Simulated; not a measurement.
# TaRu: scans of the energy surface, part 2 of 4

Aim: for TaRu, disturb the structure and relax it again and break the symmetry and see whether a relaxation comes back.

DFT PBE, scalar-relativistic, plane waves, PAW. Earlier steps stand in the parts before.

### 6 Relaxation of the disturbed structure

input.yaml, as its differences from that of step 5:

```diff
@@ -26 +26,6 @@
   eigenvalues: true
+relax:
+  adjacent_minimum: "off"
+  f_tol: 0.01
+  max_steps: 80
+  cell: { stress_tol: 0.1 }
```

Command:

```console
> dft run input.yaml --threads 2 --pin off --max-ram 5120MiB --backend cpu --events-out ev --progress --plain --runs-dir out
```

Log:

```text
Warning: RAYON_NUM_THREADS=2 ignored (pool sized by the plan → 2); use --threads N
[... 9 set-up lines as earlier in the session ...]
Crystal: 8 atoms, lattice volume = 127.974 Å³
Basis set: ecut = 420 eV, 2531 PW (Γ), exchange–correlation on 80×80×80 points (8 copies of the dense FFT grid, shifted against one another)
Bands: 70, of which v1, the nominal top of the filled ones, is band 58 counted from 1 (57 counted from 0)
Symmetry: 4 space group operations
Space group: P1 (ITA 1), of the structure as read, at distance tolerance 5.0e-5 Å
k-points: 260 of 512 (time reversal used)
[... 8 set-up lines as earlier in the session ...]
SCF iter   1: F=—  HF=-63246.248704 eV  |F-HF|=—  |Δ(HF+E_count)|=         —  Δρ=3.76e-3  dr2=2.09e-2  ethr=1.77e-3  ⟨swp⟩=4.7  Hψ=57458  notcnv=0
preconditioner: auto → Kerker (q_TF=auto, 2.684 Å⁻¹)  [metal: Δε(μ)=0.002 eV  Ē_g=4.584 eV  σ=0.150 eV  W_gap=0.01  n_scr=42 (ndim 8)  ℏωp=23.7 eV  f_vac=0.000  D(μ)=8.43/eV (n_scr^D=86)]
SCF iter   2: F=—  HF=-63246.249550 eV  |F-HF|=—  |Δ(HF+E_count)|=   8.46e-4  Δρ=2.13e-3  dr2=6.78e-3  ethr=1.80e-5  ⟨swp⟩=2.2  Hψ=30164  notcnv=0
SCF iter   3: F=—  HF=-63246.248795 eV  |F-HF|=—  |Δ(HF+E_count)|=   7.55e-4  Δρ=2.13e-4  dr2=5.10e-5  ethr=5.85e-6  ⟨swp⟩=2.0  Hψ=22825  notcnv=0
SCF iter   4: F=—  HF=-63246.248766 eV  |F-HF|=—  |Δ(HF+E_count)|=   2.92e-5  Δρ=6.24e-5  dr2=5.33e-6  ethr=4.39e-8  ⟨swp⟩=2.0  Hψ=32782  notcnv=0
SCF iter   5: F=—  HF=-63246.248766 eV  |F-HF|=—  |Δ(HF+E_count)|=   1.78e-7  Δρ=1.62e-5  dr2=4.06e-7  ethr=4.60e-9  ⟨swp⟩=2.0  Hψ=23470  notcnv=0
SCF iter   6: F=-63246.248766 eV  HF=-63246.248766 eV  |F-HF|=6.27e-9  |Δ(HF+E_count)|=   3.79e-8  Δρ=3.35e-6  dr2=1.32e-8  ethr=8.62e-11  ⟨swp⟩=7.6  Hψ=73307  notcnv=0
SCF 1 converged in 6 iterations: F = -63246.248766 eV  dr2 = 1.32e-8
relax step   1: F+E_penalty+E_count = -63246.24876584 eV  Δ(F+E_penalty+E_count) = +0.000e0 eV  max|allowed force component| = 1.771e-1 eV/Å  Δτ_max = 0.0000 Å  P = +0.100 GPa  Ω = 127.974 Å³  (6 SCF iters, dr2 threshold 1.00e-7 eV, accepted)
Crystal: 8 atoms, lattice volume = 127.964 Å³
Initial density: handed on by an earlier stage of this run
Initial wavefunctions: those handed on with the density
iter 1 solved again at ethr=8.31e-6 eV; its pass at ethr=3.10e-3 eV (dr2=9.64e-3 eV) is discarded
SCF iter   1: F=—  HF=-63246.265265 eV  |F-HF|=—  |Δ(HF+E_count)|=         —  Δρ=4.34e-3  dr2=9.63e-3  ethr=8.31e-6  ⟨swp⟩=2.1  Hψ=86196  notcnv=0
preconditioner: auto → Kerker (q_TF=auto, 2.684 Å⁻¹)  [metal: Δε(μ)=0.003 eV  Ē_g=4.573 eV  σ=0.150 eV  W_gap=0.01  n_scr=42 (ndim 8)  ℏωp=23.7 eV  f_vac=0.000  D(μ)=8.46/eV (n_scr^D=86)]
SCF iter   2: F=—  HF=-63246.264322 eV  |F-HF|=—  |Δ(HF+E_count)|=   9.42e-4  Δρ=2.46e-3  dr2=3.64e-3  ethr=8.30e-6  ⟨swp⟩=1.0  Hψ=18200  notcnv=0
SCF iter   3: F=—  HF=-63246.263750 eV  |F-HF|=—  |Δ(HF+E_count)|=   5.72e-4  Δρ=2.80e-4  dr2=8.55e-5  ethr=3.14e-6  ⟨swp⟩=2.2  Hψ=26099  notcnv=0
SCF iter   4: F=—  HF=-63246.263732 eV  |F-HF|=—  |Δ(HF+E_count)|=   1.81e-5  Δρ=5.71e-5  dr2=1.44e-6  ethr=7.37e-8  ⟨swp⟩=2.0  Hψ=27397  notcnv=0
iter 5 did not close the SCF: its close was put off for the readings that it lacked (scf_convergence_deferred on its scf_iter line)
SCF iter   5: F=-63246.263732 eV  HF=-63246.263732 eV  |F-HF|=1.84e-8  |Δ(HF+E_count)|=   3.53e-7  Δρ=1.16e-5  dr2=1.17e-7  ethr=1.24e-9  ⟨swp⟩=2.4  Hψ=31224  notcnv=0
SCF iter   6: F=-63246.263732 eV  HF=-63246.263732 eV  |F-HF|=6.69e-10  |Δ(HF+E_count)|=   4.55e-9  Δρ=3.69e-6  dr2=7.63e-9  ethr=1.01e-10  ⟨swp⟩=2.6  Hψ=58628  notcnv=0
the search or the solves at the SCF's close seem to have found levels that the self-consistency loop had missed (the run counts 2). By its estimate they hold under 1e-12 electrons; where the run keeps them, the occupations were computed again with them
SCF 2 converged in 6 iterations: F = -63246.263732 eV  dr2 = 7.63e-9
relax step   2: F+E_penalty+E_count = -63246.26373195 eV  Δ(F+E_penalty+E_count) = -1.497e-2 eV  max|allowed force component| = 1.475e-2 eV/Å  Δτ_max = 0.0205 Å  P = -0.037 GPa  Ω = 127.964 Å³  energy of the carried Pulay correction = +4.398e-6 eV  (6 SCF iters, dr2 threshold 8.00e-7 eV, accepted)
Crystal: 8 atoms, lattice volume = 127.912 Å³
iter 1 solved again at ethr=6.11e-7 eV; its pass at ethr=3.10e-3 eV (dr2=7.09e-4 eV) is discarded
SCF iter   1: F=—  HF=-63246.264801 eV  |F-HF|=—  |Δ(HF+E_count)|=         —  Δρ=9.31e-4  dr2=4.63e-4  ethr=6.11e-7  ⟨swp⟩=3.0  Hψ=93051  notcnv=0
preconditioner: auto → Kerker (q_TF=auto, 2.684 Å⁻¹)  [metal: Δε(μ)=0.010 eV  Ē_g=4.574 eV  σ=0.150 eV  W_gap=0.04  n_scr=42 (ndim 8)  ℏωp=23.7 eV  f_vac=0.000  D(μ)=8.46/eV (n_scr^D=86)]
SCF iter   2: F=—  HF=-63246.264778 eV  |F-HF|=—  |Δ(HF+E_count)|=   2.29e-5  Δρ=5.36e-4  dr2=1.64e-4  ethr=3.99e-7  ⟨swp⟩=1.0  Hψ=18200  notcnv=0
SCF iter   3: F=—  HF=-63246.264770 eV  |F-HF|=—  |Δ(HF+E_count)|=   8.59e-6  Δρ=5.27e-5  dr2=2.40e-6  ethr=1.42e-7  ⟨swp⟩=1.8  Hψ=23901  notcnv=0
iter 4 did not close the SCF: its close was put off for the readings that it lacked (scf_convergence_deferred on its scf_iter line)
SCF iter   4: F=-63246.264770 eV  HF=-63246.264770 eV  |F-HF|=1.00e-8  |Δ(HF+E_count)|=   3.61e-8  Δρ=1.09e-5  dr2=8.16e-8  ethr=2.07e-9  ⟨swp⟩=2.3  Hψ=30073  notcnv=0
iter 5 did not close the SCF: its close was put off for the readings that it lacked (scf_convergence_deferred on its scf_iter line)
SCF iter   5: F=-63246.264770 eV  HF=-63246.264770 eV  |F-HF|=5.53e-10  |Δ(HF+E_count)|=   2.52e-9  Δρ=2.07e-6  dr2=3.19e-9  ethr=7.03e-11  ⟨swp⟩=2.5  Hψ=31110  notcnv=0
SCF iter   6: F=-63246.264770 eV  HF=-63246.264770 eV  |F-HF|=2.91e-11  |Δ(HF+E_count)|=  2.91e-11  Δρ=5.46e-7  dr2=2.34e-10  ethr=2.75e-12  ⟨swp⟩=1.4  Hψ=51658  notcnv=0
the search or the solves at the SCF's close seem to have found levels that the self-consistency loop had missed (the run counts 2). By its estimate they hold under 1e-12 electrons; where the run keeps them, the occupations were computed again with them
SCF 3 converged in 6 iterations: F = -63246.264770 eV  dr2 = 2.34e-10
relax step   3: F+E_penalty+E_count = -63246.26476966 eV  Δ(F+E_penalty+E_count) = -1.038e-3 eV  max|allowed force component| = 1.454e-2 eV/Å  Δτ_max = 0.0014 Å  P = +0.108 GPa  Ω = 127.912 Å³  energy of the carried Pulay correction = +2.661e-5 eV  (6 SCF iters, dr2 threshold 8.00e-7 eV, accepted)
Crystal: 8 atoms, lattice volume = 128.024 Å³
iter 1 solved again at ethr=1.67e-7 eV; its pass at ethr=3.10e-3 eV (dr2=1.94e-4 eV) is discarded
SCF iter   1: F=—  HF=-63246.265263 eV  |F-HF|=—  |Δ(HF+E_count)|=         —  Δρ=4.66e-4  dr2=1.43e-4  ethr=1.67e-7  ⟨swp⟩=3.0  Hψ=84535  notcnv=0
preconditioner: auto → Kerker (q_TF=auto, 2.684 Å⁻¹)  [metal: Δε(μ)=0.018 eV  Ē_g=4.570 eV  σ=0.150 eV  W_gap=0.07  n_scr=42 (ndim 8)  ℏωp=23.7 eV  f_vac=0.000  D(μ)=8.46/eV (n_scr^D=86)]
SCF iter   2: F=—  HF=-63246.265254 eV  |F-HF|=—  |Δ(HF+E_count)|=   9.29e-6  Δρ=2.60e-4  dr2=4.49e-5  ethr=1.24e-7  ⟨swp⟩=1.0  Hψ=18200  notcnv=0
SCF iter   3: F=—  HF=-63246.265250 eV  |F-HF|=—  |Δ(HF+E_count)|=   4.29e-6  Δρ=3.18e-5  dr2=1.13e-6  ethr=3.87e-8  ⟨swp⟩=2.6  Hψ=26336  notcnv=0
iter 4 did not close the SCF: its close was put off for the readings that it lacked (scf_convergence_deferred on its scf_iter line)
SCF iter   4: F=-63246.265249 eV  HF=-63246.265249 eV  |F-HF|=8.16e-9  |Δ(HF+E_count)|=   1.53e-7  Δρ=6.32e-6  dr2=3.05e-8  ethr=9.71e-10  ⟨swp⟩=2.0  Hψ=24617  notcnv=0
iter 5 did not close the SCF: its close was put off for the readings that it lacked (scf_convergence_deferred on its scf_iter line)
SCF iter   5: F=-63246.265249 eV  HF=-63246.265249 eV  |F-HF|=1.96e-10  |Δ(HF+E_count)|=  2.84e-10  Δρ=1.26e-6  dr2=1.25e-9  ethr=2.63e-11  ⟨swp⟩=2.1  Hψ=29515  notcnv=0
SCF iter   6: F=-63246.265249 eV  HF=-63246.265249 eV  |F-HF|=0.00e0  |Δ(HF+E_count)|=  6.55e-11  Δρ=3.48e-7  dr2=8.59e-11  ethr=1.08e-12  ⟨swp⟩=1.3  Hψ=53009  notcnv=0
SCF 4 converged in 6 iterations: F = -63246.265249 eV  dr2 = 8.59e-11
relax step   4: F+E_penalty+E_count = -63246.26524947 eV  Δ(F+E_penalty+E_count) = -4.798e-4 eV  max|allowed force component| = 1.785e-4 eV/Å  Δτ_max = 0.0015 Å  P = -0.127 GPa  Ω = 128.024 Å³  energy of the carried Pulay correction = -2.184e-5 eV  (6 SCF iters, dr2 threshold 2.70e-7 eV, accepted)
Crystal: 8 atoms, lattice volume = 127.959 Å³
iter 1 solved again at ethr=4.42e-8 eV; its pass at ethr=3.10e-3 eV (dr2=5.13e-5 eV) is discarded
SCF iter   1: F=—  HF=-63246.265308 eV  |F-HF|=—  |Δ(HF+E_count)|=         —  Δρ=1.44e-4  dr2=5.08e-5  ethr=4.42e-8  ⟨swp⟩=2.4  Hψ=76703  notcnv=0
preconditioner: auto → Kerker (q_TF=auto, 2.684 Å⁻¹)  [metal: Δε(μ)=0.019 eV  Ē_g=4.572 eV  σ=0.150 eV  W_gap=0.07  n_scr=42 (ndim 8)  ℏωp=23.7 eV  f_vac=0.000  D(μ)=8.45/eV (n_scr^D=86)]
SCF iter   2: F=—  HF=-63246.265306 eV  |F-HF|=—  |Δ(HF+E_count)|=   2.10e-6  Δρ=6.01e-5  dr2=9.45e-6  ethr=4.38e-8  ⟨swp⟩=1.0  Hψ=18201  notcnv=0
SCF iter   3: F=—  HF=-63246.265304 eV  |F-HF|=—  |Δ(HF+E_count)|=   2.40e-6  Δρ=1.09e-5  dr2=2.48e-7  ethr=8.15e-9  ⟨swp⟩=2.0  Hψ=20741  notcnv=0
iter 4 did not close the SCF: its close was put off for the readings that it lacked (scf_convergence_deferred on its scf_iter line)
SCF iter   4: F=-63246.265304 eV  HF=-63246.265304 eV  |F-HF|=1.67e-9  |Δ(HF+E_count)|=   4.05e-8  Δρ=1.86e-6  dr2=3.24e-9  ethr=2.14e-10  ⟨swp⟩=2.0  Hψ=24056  notcnv=0
iter 5 did not close the SCF: its close was put off for the readings that it lacked (scf_convergence_deferred on its scf_iter line)
SCF iter   5: F=-63246.265304 eV  HF=-63246.265304 eV  |F-HF|=5.68e-10  |Δ(HF+E_count)|=  8.73e-11  Δρ=5.70e-7  dr2=6.59e-10  ethr=2.79e-12  ⟨swp⟩=2.0  Hψ=33574  notcnv=0
SCF iter   6: F=-63246.265304 eV  HF=-63246.265304 eV  |F-HF|=2.18e-11  |Δ(HF+E_count)|=  8.00e-11  Δρ=1.11e-7  dr2=2.38e-11  ethr=1.00e-12  ⟨swp⟩=1.7  Hψ=38151  notcnv=0
SCF 5 converged in 6 iterations: F = -63246.265304 eV  dr2 = 2.38e-11
relax step   5: F+E_penalty+E_count = -63246.26530394 eV  Δ(F+E_penalty+E_count) = -5.447e-5 eV  max|allowed force component| = 4.016e-5 eV/Å  Δτ_max = 0.0000 Å  P = +0.002 GPa  Ω = 127.959 Å³  energy of the carried Pulay correction = +6.538e-6 eV  (6 SCF iters, dr2 threshold 4.68e-8 eV, accepted)
Initial wavefunctions: pseudopotential atomic-orbital guess (no wavefunctions were taken with the density)
iter 1 solved again at ethr=5.28e-8 eV; its pass at ethr=3.10e-3 eV (dr2=6.12e-5 eV) is discarded
SCF iter   1: F=—  HF=-63246.265313 eV  |F-HF|=—  |Δ(HF+E_count)|=         —  Δρ=5.59e-6  dr2=5.58e-9  ethr=5.28e-8  ⟨swp⟩=3.9  Hψ=113229  notcnv=0
eigensolver tolerance schedule: the retry pair's looser diagonalisation over-reported the residual by 10970.00 of it (diagonalisation noise at 0.23 of the residual, at the tolerance the schedule requests for it); recorded, not acted on — ethr = c·dr2/N_el stays at c = 1.0e-1
preconditioner: auto → Kerker (q_TF=auto, 2.684 Å⁻¹)  [metal: Δε(μ)=0.018 eV  Ē_g=4.572 eV  σ=0.150 eV  W_gap=0.07  n_scr=42 (ndim 8)  ℏωp=23.7 eV  f_vac=0.000  D(μ)=8.45/eV (n_scr^D=86)]
SCF iter   2: F=—  HF=-63246.265313 eV  |F-HF|=—  |Δ(HF+E_count)|=   7.46e-7  Δρ=2.72e-6  dr2=1.12e-9  ethr=4.81e-12  ⟨swp⟩=3.0  Hψ=40044  notcnv=0
iter 3 did not close the SCF: its close was put off for the readings that it lacked (scf_convergence_deferred on its scf_iter line)
SCF iter   3: F=-63246.265313 eV  HF=-63246.265313 eV  |F-HF|=5.82e-11  |Δ(HF+E_count)|=   1.75e-9  Δρ=4.05e-7  dr2=4.20e-11  ethr=1.00e-12  ⟨swp⟩=2.4  Hψ=30177  notcnv=0
iter 4 did not close the SCF: its close was put off for the readings that it lacked (scf_convergence_deferred on its scf_iter line)
SCF iter   4: F=-63246.265313 eV  HF=-63246.265313 eV  |F-HF|=2.18e-11  |Δ(HF+E_count)|=  8.00e-11  Δρ=1.06e-7  dr2=3.25e-12  ethr=1.00e-12  ⟨swp⟩=1.0  Hψ=18200  notcnv=0
iter 5 did not close the SCF: its close was put off for the readings that it lacked (scf_convergence_deferred on its scf_iter line)
SCF iter   5: F=-63246.265313 eV  HF=-63246.265313 eV  |F-HF|=2.91e-11  |Δ(HF+E_count)|=  3.64e-11  Δρ=1.03e-8  dr2=4.18e-14  ethr=1.00e-12  ⟨swp⟩=1.0  Hψ=18200  notcnv=0
iter 6 did not close the SCF: its close was put off for the readings that it lacked (scf_convergence_deferred on its scf_iter line)
SCF iter   6: F=-63246.265313 eV  HF=-63246.265313 eV  |F-HF|=7.28e-12  |Δ(HF+E_count)|=  2.91e-11  Δρ=2.66e-9  dr2=8.06e-15  ethr=1.00e-12  ⟨swp⟩=1.0  Hψ=18200  notcnv=0
SCF iter   7: F=-63246.265313 eV  HF=-63246.265313 eV  |F-HF|=0.00e0  |Δ(HF+E_count)|=    0.00e0  Δρ=6.48e-10  dr2=4.32e-16  ethr=1.00e-12  ⟨swp⟩=1.6  Hψ=38552  notcnv=0
SCF 6 converged in 7 iterations: F = -63246.265313 eV  dr2 = 4.32e-16
relax step   6: F+E_penalty+E_count = -63246.26531342 eV  Δ(F+E_penalty+E_count) = -9.484e-6 eV  max|allowed force component| = 4.003e-5 eV/Å  Δτ_max = 0.0000 Å  P = +0.001 GPa  Ω = 127.959 Å³  stress off target by 3.82e-3 GPa  SCF on the basis re-selected at this cell (its energy is not comparable with the rows above)  (7 SCF iters)
basis re-selected at this cell: Δ(F+E_penalty+E_count) = -9.484e-6 eV, ΔP = -0.000 GPa vs the last step (what re-selecting the basis moved, of the pressure what is left beyond the Pulay correction that the steps carried, after the strain that the cell walked since its last selection, with what the two solves' SCF thresholds leave and, on support functions, any second-order correction that the steps lacked; it is no measure of the basis error at this ecutwfc). This SCF's stress stands 3.82e-3 GPa from its target on what of the cell is left free (relax.cell.stress_tol is 1.00e-1 GPa) and its largest allowed force component is 4.00e-5 eV/Å (relax.f_tol is 1.00e-2 eV/Å): within both
SCF converged after 7 iterations
Free energy (F): -63246.265313 eV
Harris-Foulkes:  -63246.265313 eV  (|F-HF|=0.00e0)
Internal energy: -63246.170201 eV  (E = F + TS)
E sigma→0 (E₀):  -63246.217757 eV
Entropy (-TS):   -0.095112 eV (-11.889 meV/atom)
Fermi energy:    21.118831 eV
--- Per-component energies (eV) ---
  E_band       = -718.040849
  E_kinetic    = 3518.889269
  E_local      = -7775.430556  (includes V_loc(G=0)·N_el)
  E_nonlocal   = 1428.821710
  E_hartree    = 2610.842893
  E_xc         = -1636.516869
  E_vxc        = -1773.580151  (∫ρ·V_xc dr)
  E_paw        = -47429.083106  (= ΣΔE_a)
  E_vpaw       = -1338.426826  (= ΣTr[D̂ρ^β])
  E_aug_tail   = -0.000079  (compensation charges beyond the density's cutoff)
  E_ewald      = -13963.693463
  E_smearing   = -0.095112  (= −TS)
  E_closure    = -0.000000  (closes the sum)
  Σ components = -63246.265313   (vs F -63246.265313, Δ=0.00e0)
--- Forces (eV/Å), atoms counted from 1 ---
  atom   1  Ta     0.00002291     0.00000740    -0.00004003
  atom   2  Ta     0.00002291     0.00000740    -0.00004003
  atom   3  Ta     0.00002291     0.00000740    -0.00004003
  atom   4  Ta     0.00002291     0.00000740    -0.00004003
  atom   5  Ru    -0.00002291    -0.00000740     0.00004003
  atom   6  Ru    -0.00002291    -0.00000740     0.00004003
  atom   7  Ru    -0.00002291    -0.00000740     0.00004003
  atom   8  Ru    -0.00002291    -0.00000740     0.00004003
  max |Σ_I F_I| component: 3.54e-10 eV/Å
--- Stress (GPa, compression-positive) ---
        0.003745      -0.000059      -0.000043
       -0.000059       0.003778      -0.000015
       -0.000043      -0.000015      -0.003024
  P = ⅓ Tr σ = 0.0015 GPa (0.015 kbar)
--- Band table (eV; the first three rows and the last of 260) ---
  k-point 0: bands = ["-51.7829", "-51.7669", "-51.7669", "-51.7580", "-47.2817", "-47.2591", "-47.2591", "-47.2423", "-21.9045", "-21.9045", "-21.8879", "-21.8879", "-21.8199", "-21.8199", "-21.7811", "-21.7376", "-21.7376", "-21.7346", "-21.7118", "-21.7118", "-13.9615", "-13.9615", "-13.9343", "-13.9343", "-13.7899", "-13.7899", "-13.7078", "-13.6538", "-13.5690", "-13.5690", "-13.5366", "-13.5366", "12.5464", "15.1400", "15.1401", "15.1953", "15.3658", "15.3857", "15.4988", "15.4988", "15.6185", "16.6309", "16.6309", "17.7642", "17.7642", "17.7949", "17.7949", "18.8101", "18.8101", "19.6957", "20.2536", "20.2536", "21.4256", "21.5262", "21.6462", "21.6462", "21.7187", "21.7187", "21.7244", "21.7244", "22.1437", "22.1437", "22.3026", "22.4987", "22.4987", "22.9227", "24.1262", "25.3382", "25.3382", "25.3505"]
  k-point 1: bands = ["-51.7818", "-51.7669", "-51.7669", "-51.7589", "-47.2803", "-47.2591", "-47.2591", "-47.2439", "-21.8965", "-21.8965", "-21.8821", "-21.8805", "-21.8182", "-21.8182", "-21.7790", "-21.7433", "-21.7417", "-21.7359", "-21.7185", "-21.7185", "-13.9476", "-13.9476", "-13.9262", "-13.9210", "-13.7937", "-13.7937", "-13.7073", "-13.6575", "-13.5890", "-13.5835", "-13.5551", "-13.5551", "12.7349", "15.2714", "15.2714", "15.2785", "15.4860", "15.5037", "15.6311", "15.6311", "15.7474", "16.7005", "16.7944", "17.7904", "17.7904", "17.8186", "17.8186", "18.7101", "18.9308", "19.6397", "20.2232", "20.2232", "20.7430", "20.8244", "20.8245", "21.2042", "21.2042", "21.5752", "21.6003", "22.1983", "22.1983", "22.2774", "22.2774", "22.5452", "22.8101", "22.8414", "23.8648", "24.4584", "24.8826", "25.1212"]
  k-point 2: bands = ["-51.7789", "-51.7669", "-51.7669", "-51.7614", "-47.2764", "-47.2592", "-47.2592", "-47.2486", "-21.8741", "-21.8741", "-21.8659", "-21.8604", "-21.8141", "-21.8141", "-21.7730", "-21.7596", "-21.7542", "-21.7401", "-21.7377", "-21.7377", "-13.9072", "-13.9072", "-13.9007", "-13.8828", "-13.8029", "-13.8029", "-13.7054", "-13.6673", "-13.6431", "-13.6247", "-13.6067", "-13.6067", "13.2729", "15.4191", "15.6444", "15.6444", "15.8269", "15.8476", "16.0157", "16.0157", "16.1282", "16.9033", "17.2716", "17.8476", "17.8476", "17.8656", "17.8656", "18.4346", "19.2337", "19.4521", "19.6374", "19.6374", "19.6433", "20.2200", "20.2200", "20.4131", "20.4495", "20.4495", "21.7234", "22.1805", "22.2667", "22.2667", "22.4303", "22.4303", "22.5737", "22.9423", "23.0033", "23.3247", "23.7168", "24.2877"]
  k-point 259: bands = ["-51.7784", "-51.7693", "-51.7693", "-51.7555", "-47.2811", "-47.2640", "-47.2640", "-47.2378", "-21.8849", "-21.8849", "-21.8684", "-21.8684", "-21.8102", "-21.7835", "-21.7526", "-21.7526", "-21.7275", "-21.7275", "-21.7172", "-21.7172", "-14.0272", "-14.0272", "-13.9668", "-13.9668", "-13.8878", "-13.7976", "-13.7030", "-13.7030", "-13.5797", "-13.5797", "-13.5505", "-13.5505", "15.6323", "16.3344", "16.3866", "16.3866", "16.8453", "16.8453", "17.3108", "17.3237", "17.6555", "17.6555", "17.7616", "17.7616", "17.9511", "18.5567", "18.5567", "18.6330", "18.6330", "18.6552", "19.1546", "19.1546", "19.1831", "19.1831", "19.3637", "19.3637", "19.9501", "19.9501", "20.3304", "20.4373", "20.4373", "20.7724", "21.1093", "21.4607", "21.6502", "21.6502", "21.9904", "21.9904", "22.8139", "22.8139"]
--- Relaxed structure (5 steps of the walk, 5 accepted, 1 SCFs on fresh bases) ---
  F+E_penalty+E_count = -63246.26531342 eV   max|allowed force component| = 4.003e-5 eV/Å   (the final SCF, on the basis selected at the relaxed cell)
  cell:  # Å, volume = 127.9587 Å³
    - [-4.324787555363508, -1.5781407291491837e-6, -3.4206663133911093]
    - [4.324785619941941, 8.530902953926128e-7, -3.4206638742560598]
    - [-2.481818252175632e-7, -4.324785181134304, 3.4206646368432865]
  atoms:
    - { symbol: Ta, position: [-3.028162399720813e-7, -8.204512678966491e-7, 0.5000001673251062] }
    - { symbol: Ta, position: [-3.0281624002759244e-7, 0.4999991795487322, 1.6732510626268544e-7] }
    - { symbol: Ta, position: [0.49999969718375986, -8.204512676190934e-7, 1.673251062626855e-7] }
    - { symbol: Ta, position: [0.4999996971837599, 0.49999917954873213, 0.5000001673251061] }
    - { symbol: Ru, position: [0.50000030281624, 0.5000008204512679, -1.6732510626288622e-7] }
    - { symbol: Ru, position: [0.50000030281624, 8.204512678090906e-7, 0.49999983267489373] }
    - { symbol: Ru, position: [3.0281624006884824e-7, 0.5000008204512677, 0.49999983267489373] }
    - { symbol: Ru, position: [3.0281624001827296e-7, 8.204512678057659e-7, -1.6732510626288622e-7] }
```

Wall time 10 min (2 threads of Intel Xeon Platinum 8488C (Sapphire Rapids), shared host); peak memory 1.8 GiB.

Step by step:

```csv
step,E - E(step 1) (eV/cell),largest force component (eV/Å),pressure (GPa),volume (Å³)
1,0.0000,0.1771,0.10,127.97
2,-0.0150,0.0147,-0.04,127.96
3,-0.0160,0.0145,0.11,127.91
4,-0.0165,0.0002,-0.13,128.02
5,-0.0165,0.0000,0.00,127.96
6,-0.0165,0.0000,0.00,127.96
```

Step 1 is the start. Step 6 repeats the geometry before it on a plane-wave basis chosen anew for that cell, so its energy need not be comparable with the rows above.

|  | before | after | change |
| --- | --- | --- | --- |
| a (Å) | 5.515 | 5.514 | 0.0 % |
| b (Å) | 5.515 | 5.514 | 0.0 % |
| c (Å) | 5.516 | 5.514 | 0.0 % |
| α (°) | 112.72 | 112.63 | -0.1 % |
| β (°) | 112.72 | 112.63 | -0.1 % |
| γ (°) | 103.14 | 103.32 | +0.2 % |
| volume (Å³/atom) | 16.00 | 15.99 | 0.0 % |
| shortest distance (Å) | 2.722 | 2.757 | +1.3 % |
| space group (0.01 Å) | P1 | P4/mmm | changed |

[end of part 2 of 4]
